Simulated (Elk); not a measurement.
# AlSn (P-6m2) in Elk: reference runs, part 2 of 2

Elk 11.2.3 (patched build). The steps go on from the part before.

### 3 Single point, PBE (atoms moved at random, drawn with an rms of 0.05 Å)

Input file elk.in:

```
tasks
  0

xctype
  20

rgkmax
  10.0

gmaxvr
  20.0

lmaxapw
  10

lmaxo
  10

nrmtscf
  1.5

nxlo
  2

lorbcnd
  .true.

nempty
  8

epspot
  1e-06

epsengy
  1e-05

maxscl
  120

stype
  3

swidth
  0.001837466

tforce
  .true.

sppath
  './'

avec
  7.93326985593 0.00000000000 0.00000000000
  -3.96663492787 6.87041323018 0.00000000000
  0.00000000000 0.00000000000 6.24903516604

atoms
  2
  'Sn.in'
  1
  0.3314630000 0.6605900000 0.4958650000   0.000 0.000 0.000
  'Al.in'
  1
  0.0056420000 0.0042750000 -0.0054530000   0.000 0.000 0.000

ngridk
  7 7 8
```

Input file Sn.in:

```
 'Sn'                                       : spsymb
 'tin'                                      : spname
  -50.0000                                  : spzn
   216395.0922                              : spmass
  0.282843E-06    2.6000    49.2770    600    : rminsp, rmt, rmaxsp, nrmt
  17                                        : nstsp
   1   0   1   2.00000  T                   : nsp, lsp, ksp, occsp, spcore
   2   0   1   2.00000  T
   2   1   1   2.00000  T
   2   1   2   4.00000  T
   3   0   1   2.00000  T
   3   1   1   2.00000  T
   3   1   2   4.00000  T
   3   2   2   4.00000  T
   3   2   3   6.00000  T
   4   0   1   2.00000  T
   4   1   1   2.00000  F
   4   1   2   4.00000  F
   4   2   2   4.00000  F
   4   2   3   6.00000  F
   5   0   1   2.00000  F
   5   1   1   1.00000  F
   5   1   2   1.00000  F
   1                                        : apword
    0.1500   0  F                           : apwe0, apwdm, apwve
   0                                        : nlx
   5                                        : nlorb
   0   2                                    : lorbl, lorbord
    0.1500   0  F                           : lorbe0, lorbdm, lorbve
    0.1500   1  F
   1   2                                    : lorbl, lorbord
    0.1500   0  F                           : lorbe0, lorbdm, lorbve
    0.1500   1  F
   2   2                                    : lorbl, lorbord
    0.1500   0  F                           : lorbe0, lorbdm, lorbve
    0.1500   1  F
   1   2                                    : lorbl, lorbord
    0.1500   0  F                           : lorbe0, lorbdm, lorbve
   -3.1993   0  T
   2   2                                    : lorbl, lorbord
    0.1500   0  F                           : lorbe0, lorbdm, lorbve
   -0.9327   0  T
```

Input file Al.in:

```
 'Al'                                       : spsymb
 'aluminium'                                : spname
  -13.0000                                  : spzn
   49184.33496                              : spmass
  0.554700E-06    2.2000    55.3437    400    : rminsp, rmt, rmaxsp, nrmt
   6                                        : nstsp
   1   0   1   2.00000  T                   : nsp, lsp, ksp, occsp, spcore
   2   0   1   2.00000  T
   2   1   1   2.00000  F
   2   1   2   4.00000  F
   3   0   1   2.00000  F
   3   1   1   1.00000  F
   1                                        : apword
    0.1500   0  F                           : apwe0, apwdm, apwve
   0                                        : nlx
  4    : nlorb
   0   2                                    : lorbl, lorbord
    0.1500   0  F                           : lorbe0, lorbdm, lorbve
    0.1500   1  F
   1   2                                    : lorbl, lorbord
    0.1500   0  F                           : lorbe0, lorbdm, lorbve
    0.1500   1  F
   1   2                                    : lorbl, lorbord
    0.1500   0  F                           : lorbe0, lorbdm, lorbve
   -2.5562   0  T
   2   2
    0.3000   0  F
    0.3000   1  F
```

Potentials or basis: APW+lo converged.

The run is started by

```console
$ OMP_NUM_THREADS=2 elk
```

INFO.OUT:

```text
┌─────────────────────────┐
│ Elk code version 11.2.3 │
└─────────────────────────┘

All units are atomic (Hartree, Bohr, etc.)

┌─────────────────────────────────────────────────┐
│ Ground-state run starting from atomic densities │
└─────────────────────────────────────────────────┘

Lattice vectors :
   7.933269856       0.000000000       0.000000000
  -3.966634928       6.870413230       0.000000000
   0.000000000       0.000000000       6.249035166

Reciprocal lattice vectors :
  0.7920044851      0.4572640027      -0.000000000
   0.000000000      0.9145280053       0.000000000
   0.000000000      -0.000000000       1.005464866

Unit cell volume      :    340.6026755
Brillouin zone volume :   0.7282685407

Muffin-tin inner radius fraction :   0.1000000000E-01

Nuclei treated as point charges

Species : 1 (Sn)
 parameters loaded from : Sn.in
 name : tin
 nuclear charge    :   -50.00000000
 electronic charge :    50.00000000
 atomic mass :    216395.0922
 muffin-tin radius :    2.600000000
 number of radial points in muffin-tin :    897
 inner part over the whole radius :   0.9999503718E-02
 number on inner part of muffin-tin    :    646
[... 196 lines left out ...]
 electron entropic           :    -0.14997945371839E-03
 total energy                :     -6421.8953605216
[... 9 lines left out ...]
Charges :
 core                        :    34.00000000
 valence                     :    29.00000000
 interstitial                :    3.707332010
 muffin-tins (core leakage)
  species : 1 (Sn)
   atom 1                    :    48.16912668     (  0.6527134001E-04)
  species : 2 (Al)
   atom 1                    :    11.12354131     (  0.4612957163E-03)
 total in muffin-tins        :    59.29266799
 total calculated charge     :    62.99947255
 total charge                :    63.00000000
 error                       :   0.5274507318E-03

RMS change in Kohn-Sham potential (target) :   0.3398074450E-08 (  0.1000000000E-05)
Absolute change in total energy (target)   :   0.4041782631E-05 (  0.1000000000E-04)

Convergence targets achieved

┌──────────────────┐
│ Loop number : 17 │
└──────────────────┘

Energies :
 Fermi                       :     0.21014224820506
 sum of occupied eigenvalues :     -3862.2592896633
 electron kinetic            :      6748.3367853450
 core electron kinetic       :      6449.0767778229
 Coulomb                     :     -12986.276030365
 Coulomb potential           :     -10370.795838319
 nuclear-nuclear             :     -606.02345174556
 electron-nuclear            :     -14399.839534343
 Madelung                    :     -7800.8781112056
 xc potential                :     -239.80023668970
 exchange                    :     -180.75235321457
 correlation                 :     -3.2036123941508
 electron entropic           :    -0.14997944423575E-03
 total energy                :     -6421.8953606081
[... 9 lines left out ...]
Charges :
 core                        :    34.00000000
 valence                     :    29.00000000
 interstitial                :    3.707332010
 muffin-tins (core leakage)
  species : 1 (Sn)
   atom 1                    :    48.16912668     (  0.6527133926E-04)
  species : 2 (Al)
   atom 1                    :    11.12354131     (  0.4612957170E-03)
 total in muffin-tins        :    59.29266799
 total calculated charge     :    62.99947255
 total charge                :    63.00000000
 error                       :   0.5274507315E-03

┌──────────────────────────────┐
│ Self-consistent loop stopped │
└──────────────────────────────┘

Warning : core states of species 2 leak from the muffin-tin :   0.4612957170E-03

Wrote STATE.OUT

Warning : forces can be off the total's slope at a low rgkmax or by a GGA

Forces :
 species :    1 (Sn)
  atom :    1
   Hellmann-Feynman          :     0.00077198   -0.00146478   -0.02460459
   IBS                       :    -0.00012124    0.00426860    0.02445805
   total force               :     0.00065075    0.00280382   -0.00014654
   total magnitude           :     0.00288207
 species :    2 (Al)
  atom :    1
   Hellmann-Feynman          :    -0.00018632   -0.00049890   -0.00010326
   IBS                       :    -0.00046443   -0.00230492    0.00024979
   total force               :    -0.00065075   -0.00280382    0.00014654
   total magnitude           :     0.00288207
```

Run time: 27 min. Hardware: 2 threads of Arm Neoverse V1, shared host; peak memory 0.41 GiB.

What came out:

* Free energy: -174748.6751 eV
* Largest force: 0.148 eV/Å
* Band gap on the k mesh: none (metal or under the smearing width)
* Density of states at the Fermi level: 0.41 states/eV per cell

Forces in eV/Å, atoms in the order of the input:
```
Sn   0.033  0.144 -0.008
Al  -0.033 -0.144  0.008
```

Levels at points of the mesh, in eV from the Fermi level:
```
           k point  band 11  band 12  band 13  band 14  band 15  band 16  band 17  band 18
(0.00, 0.00, 0.00)   -21.24   -10.45    -0.30    -0.14     0.69     2.60     3.02     3.22
(0.00, 0.00, 0.50)   -21.19    -7.43    -6.22     2.65     2.79     3.53     3.61     3.77
```

